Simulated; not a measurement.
# C2H8InNO: a spread of methods and bases, part 2 of 2

Gaussian basis; the settings change from run to run. Earlier steps stand in the parts before.

## (7) B2GP-PLYP/def2-mTZVPP

This run has the search for lower states set to light.

Contents of in.yaml:

```yaml
crystal:
  periodic: [false, false, false]
  atoms:
    - {symbol: C, position_ang: [-0.313999, 0.283520, 1.370144]}
    - {symbol: N, position_ang: [0.196765, -0.249108, 0.133643]}
    - {symbol: C, position_ang: [1.093629, -1.356228, 0.317789]}
    - {symbol: In, position_ang: [-0.326269, 0.518776, -1.636412]}
    - {symbol: O, position_ang: [-1.579291, 2.014540, -1.236486]}
    - {symbol: H, position_ang: [-0.869120, -0.478453, 1.939338]}
    - {symbol: H, position_ang: [0.498252, 0.642648, 2.021270]}
    - {symbol: H, position_ang: [-0.989086, 1.120609, 1.182753]}
    - {symbol: H, position_ang: [0.605591, -2.195362, 0.838474]}
    - {symbol: H, position_ang: [1.971832, -1.075055, 0.920394]}
    - {symbol: H, position_ang: [1.460911, -1.734095, -0.639948]}
    - {symbol: H, position_ang: [0.155749, 0.043042, -3.193362]}
    - {symbol: H, position_ang: [-1.904974, 2.465157, -2.017597]}
basis:
  gaussian: {orbitals: def2-mTZVPP}
hamiltonian: {xc: {name: B2GP-PLYP}}
scf: {lower_state_search: light}
```

Launch:

```sh
$ dft run in.yaml --threads 2 --pin off --events-out ev --progress --plain --max-ram 31744MiB --backend cpu
```

Standard output (excerpt; [...] marks lines left out):

```text
Functional definition: B2GP-PLYP
  name "B2GP-PLYP"
  cite "Karton, Tarnopolsky, Lamère, Schatz & Martin, J. Phys. Chem. A 112, 12868 (2008) doi:10.1021/jp801805p"
  cite "Becke, Phys. Rev. A 38, 3098 (1988) doi:10.1103/PhysRevA.38.3098"
  cite "Lee, Yang & Parr, Phys. Rev. B 37, 785 (1988) doi:10.1103/PhysRevB.37.785"
[...]
1606 factors; integrals over basis functions are off by at most 1.1e-3 eV
[...]
mean field -10891.79528402 eV, -400.2660939639 hartree, gradient 3.0e-6 eV, S^2 0.000000; 0 other end points of the search recorded, 0 dependent functions left out
8 core orbitals not correlated: weight in the atoms' cores, before any rotation towards them, 1.000 or more for the frozen orbitals, at most 0.000 for the correlated occupied ones
reference -10891.79543139 eV, -400.2660993793 hartree; 20, 20 occupied and 134, 134 virtual orbitals, 1606 factors
second order -26.87247081 eV of doubles, -0.00000000 eV of singles
Total energy: -10901.46952088 eV, -400.6216156108 hartree
```

Run time: 5.5 s. Hardware: 2 threads of AMD EPYC 7R13, shared host.

## (8) BLYP/def2-TZVPD

This run has the search for lower states set to full.

in.yaml: that of step 7 with these lines changed.

```diff
@@ -17,4 +17,5 @@
 basis:
-  gaussian: {orbitals: def2-mTZVPP}
-hamiltonian: {xc: {name: B2GP-PLYP}}
-scf: {lower_state_search: light}
+  gaussian: {orbitals: def2-TZVPD}
+hamiltonian: {xc: {name: BLYP}}
+scf: {lower_state_search: full}
+output: {forces: true}
```

Launch:

```sh
$ dft run in.yaml --threads 2 --pin off --events-out ev --progress --plain --max-ram 31744MiB --backend cuda --devices 0, --max-vram 18GiB
```

Standard output (excerpt; [...] marks lines left out):

```text
Functional definition: BLYP
  name "BLYP"
  cite "Becke, Phys. Rev. A 38, 3098 (1988) doi:10.1103/PhysRevA.38.3098"
  cite "Lee, Yang & Parr, Phys. Rev. B 37, 785 (1988) doi:10.1103/PhysRevB.37.785"
[...]
1550 factors; their error is unknown
[...]
mean field -10914.37027952 eV, -401.0957097465 hartree, gradient 8.4e-6 eV, S^2 0.000000; 1 other end points of the search recorded, 0 dependent functions left out
[...]
reference -10914.37072221 eV, -401.0957260150 hartree; 28, 28 occupied and 251, 251 virtual orbitals, 1550 factors
Total energy: -10914.37072221 eV, -401.0957260150 hartree
Atom 0 at    -0.313999     0.283520     1.370144 Å, force    -0.221230     0.242402     0.373262 eV/Å
Atom 1 at     0.196765    -0.249108     0.133643 Å, force     0.002640    -0.007367     0.050359 eV/Å
Atom 2 at     1.093629    -1.356228     0.317789 Å, force     0.315367    -0.380699    -0.039187 eV/Å
Atom 3 at    -0.326269     0.518776    -1.636412 Å, force     0.262155    -0.271789    -0.689165 eV/Å
Atom 4 at    -1.579291     2.014540    -1.236486 Å, force    -0.280611     0.292956     0.694118 eV/Å
Atom 5 at    -0.869120    -0.478453     1.939338 Å, force    -0.105289    -0.130159     0.125369 eV/Å
Atom 6 at     0.498252     0.642648     2.021270 Å, force     0.139241     0.070230     0.140679 eV/Å
Atom 7 at    -0.989086     1.120609     1.182753 Å, force    -0.103496     0.124718     0.015309 eV/Å
Atom 8 at     0.605591    -2.195362     0.838474 Å, force    -0.077659    -0.167486     0.100855 eV/Å
Atom 9 at     1.971832    -1.075055     0.920394 Å, force     0.171978     0.036809     0.115985 eV/Å
Atom 10 at     1.460911    -1.734095    -0.639948 Å, force     0.072695    -0.078280    -0.144017 eV/Å
Atom 11 at     0.155749     0.043042    -3.193362 Å, force     0.067998    -0.066422    -0.208026 eV/Å
Atom 12 at    -1.904974     2.465157    -2.017597 Å, force    -0.243790     0.335087    -0.535541 eV/Å
Dipole moment:     0.163479    -0.182136    -0.231107 e Å
```

Wall time 2.1 s (1 × H100 (card shared with other runs) with 2 threads of AMD EPYC 7R13, shared host); peak host memory 0.84 GiB.

Largest force 0.804 eV/Å, dipole 1.62 D.

## (9) BCCD(T)/ANO-RCC-VTZP

in.yaml: that of step 8 with these lines changed.

```diff
@@ -17,5 +17,4 @@
 basis:
-  gaussian: {orbitals: def2-TZVPD}
-hamiltonian: {xc: {name: BLYP}}
-scf: {lower_state_search: full}
-output: {forces: true}
+  gaussian: {orbitals: ANO-RCC-VTZP}
+hamiltonian: {xc: {name: HF}}
+correlation: {method: bccd_t}
```

Launched as before.

Standard output (excerpt; [...] marks lines left out):

```text
Functional definition: HF
  name "HF"
  cite "Fock, Z. Phys. 61, 126 (1930) doi:10.1007/BF01340294"
  parent pbe
[...]
1894 factors; integrals over basis functions are off by at most 9.7e-4 eV
[...]
mean field -165665.58636588 eV, -6088.0980067786 hartree, gradient 1.6e-6 eV, S^2 0.000000; 0 other end points of the search recorded, 0 dependent functions left out
22 core orbitals not correlated: weight in the atoms' cores, before any rotation towards them, 1.000 or more for the frozen orbitals, at most 0.000 for the correlated occupied ones
reference -165665.58636588 eV, -6088.0980067786 hartree; 20, 20 occupied and 258, 258 virtual orbitals, 1894 factors
second order -35.98340940 eV of doubles, -0.00000000 eV of singles
cycle   1  -34.97621539 eV  change     1.0e0 eV  update   1.4e-1
[...]
cycle  12  -35.91525097 eV  change   -2.3e-5 eV  update   8.8e-6
perturbative correction -1.45352817 eV, -0.0534161749 hartree
Total energy: -165702.95514502 eV, -6089.4712840824 hartree
Relativity: scalar
```

It took 11 s on 1 × H100 (card shared with other runs) with 2 threads of AMD EPYC 7R13, shared host; peak host memory 1.6 GiB.

## (10) SPW92/def2-SVP

This run has coordinates scaled by 1.25, a grid of angular degree 47, relativity set to scalar.

Contents of in.yaml:

```yaml
crystal:
  periodic: [false, false, false]
  atoms:
    - {symbol: C, position_ang: [-0.392498, 0.354400, 1.712680]}
    - {symbol: N, position_ang: [0.245957, -0.311385, 0.167054]}
    - {symbol: C, position_ang: [1.367037, -1.695285, 0.397236]}
    - {symbol: In, position_ang: [-0.407836, 0.648470, -2.045515]}
    - {symbol: O, position_ang: [-1.974114, 2.518175, -1.545608]}
    - {symbol: H, position_ang: [-1.086400, -0.598066, 2.424172]}
    - {symbol: H, position_ang: [0.622815, 0.803310, 2.526588]}
    - {symbol: H, position_ang: [-1.236358, 1.400762, 1.478441]}
    - {symbol: H, position_ang: [0.756988, -2.744203, 1.048092]}
    - {symbol: H, position_ang: [2.464789, -1.343819, 1.150493]}
    - {symbol: H, position_ang: [1.826138, -2.167619, -0.799935]}
    - {symbol: H, position_ang: [0.194686, 0.053803, -3.991702]}
    - {symbol: H, position_ang: [-2.381217, 3.081446, -2.521996]}
basis:
  gaussian: {orbitals: def2-SVP, final_grid: {core_spheres: 20, valence_spheres: 16, degree: 47}}
hamiltonian: {xc: {name: SPW92}, pseudopotentials: {relativity: scalar}}
output: {forces: true}
```

Launch:

```sh
$ dft run in.yaml --threads 2 --pin off --events-out ev --progress --plain --max-ram 31744MiB --backend cpu
```

Standard output (excerpt; [...] marks lines left out):

```text
Functional definition: SPW92
  name "SPW92"
  cite "Dirac, Proc. Camb. Phil. Soc. 26, 376 (1930) doi:10.1017/S0305004100016108"
  cite "Slater, Phys. Rev. 81, 385 (1951) doi:10.1103/PhysRev.81.385"
  cite "Perdew & Wang, Phys. Rev. B 45, 13244 (1992) doi:10.1103/PhysRevB.45.13244"
[...]
1411 factors; their error is unknown
[...]
mean field -10846.32376612 eV, -398.5950465025 hartree, gradient 2.6e-5 eV, S^2 0.000000; 4 other end points of the search recorded, 0 dependent functions left out
[...]
reference -10846.32381609 eV, -398.5950483390 hartree; 28, 28 occupied and 94, 94 virtual orbitals, 1411 factors
Total energy: -10846.32381609 eV, -398.5950483390 hartree
Relativity: scalar
Atom 0 at    -0.392498     0.354400     1.712680 Å, force     0.086680    -0.101282     0.009527 eV/Å
Atom 1 at     0.245957    -0.311385     0.167054 Å, force     0.522011    -0.797360     2.033250 eV/Å
[...]
Atom 3 at    -0.407836     0.648470    -2.045515 Å, force    -0.552215     0.567075     1.402826 eV/Å
Atom 4 at    -1.974114     2.518175    -1.545608 Å, force    -0.056720     0.361761    -4.197727 eV/Å
Atom 5 at    -1.086400    -0.598066     2.424172 Å, force     2.117884     2.713653    -2.288875 eV/Å
Atom 6 at     0.622815     0.803310     2.526588 Å, force    -2.901973    -1.400995    -2.588434 eV/Å
Atom 7 at    -1.236358     1.400762     1.478441 Å, force     2.663977    -3.277765     0.387171 eV/Å
Atom 8 at     0.756988    -2.744203     1.048092 Å, force     1.644280     3.246946    -1.949659 eV/Å
Atom 9 at     2.464789    -1.343819     1.150493 Å, force    -3.354750    -0.854234    -2.249309 eV/Å
Atom 10 at     1.826138    -2.167619    -0.799935 Å, force    -1.571088     1.655677     3.558013 eV/Å
Atom 11 at     0.194686     0.053803    -3.991702 Å, force    -0.526923     0.506991     1.870176 eV/Å
Atom 12 at    -2.381217     3.081446    -2.521996 Å, force     1.989564    -2.690714     3.884191 eV/Å
Dipole moment:     0.172299    -0.189510    -0.290556 e Å
```

Wall time 2.5 s (2 threads of AMD EPYC 7R13, shared host).

Largest force 5.127 eV/Å, dipole 1.86 D.

## (11) The runs in one table

| level | charge | multiplicity | geometry | functions | energy (eV) | time |
| --- | --- | --- | --- | --- | --- | --- |
| PBEsol/def2-SVPD | 0 | 1 | relaxed | 179 | -10876.153 | 3.5 s |
| SVWN5/def2-SVPD | 0 | 1 | relaxed | 179 | -10855.346 | 1.6 s |
| B2GP-PLYP/def2-TZVP | 0 | 1 | relaxed | 222 | -10907.252 | 21 s |
| SPW92/def2-SVPD | 0 | 1 | shaken | 179 | -10854.723 | 1.5 s |
| HSE06/def2-TZVP | 0 | 1 | scaled, point charge | 222 | -10909.920 | 25 s |
| B2GP-PLYP/def2-mTZVPP | 0 | 1 | relaxed | 162 | -10901.470 | 5.5 s |
| BLYP/def2-TZVPD | 0 | 1 | relaxed | 279 | -10914.371 | 2.1 s |
| BCCD(T)/ANO-RCC-VTZP | 0 | 1 | relaxed | 300 | -165702.955 | 11 s |
| SPW92/def2-SVP | 0 | 1 | scaled | 122 | -10846.324 | 2.5 s |

## (12) Results

This closing draws on all 2 parts.

| quantity | value |
| --- | --- |
| runs | 9 |
| quickest | SPW92/def2-SVPD, 1.5 s |
| slowest | HSE06/def2-TZVP, 25 s |
| spread of total energies, same state and geometry | 154847.6 eV |
| dipole, same state and geometry | 1.62 to 1.80 D |

**Reading.** Run time spans a factor of 17, from SPW92/def2-SVPD to HSE06/def2-TZVP. The jobs differ in tasks and options as well as level. The totals spread over 154848 eV; they can't be compared across methods or bases. At the PBE0-D4/def2-TZVP geometry and in the same state, runs without warnings or point charges leave forces up to 0.80 eV/Å (BLYP/def2-TZVPD), against 5.1 eV/Å where the atoms were moved. At that geometry and state the dipole changes by 12 % between the lowest and highest value.
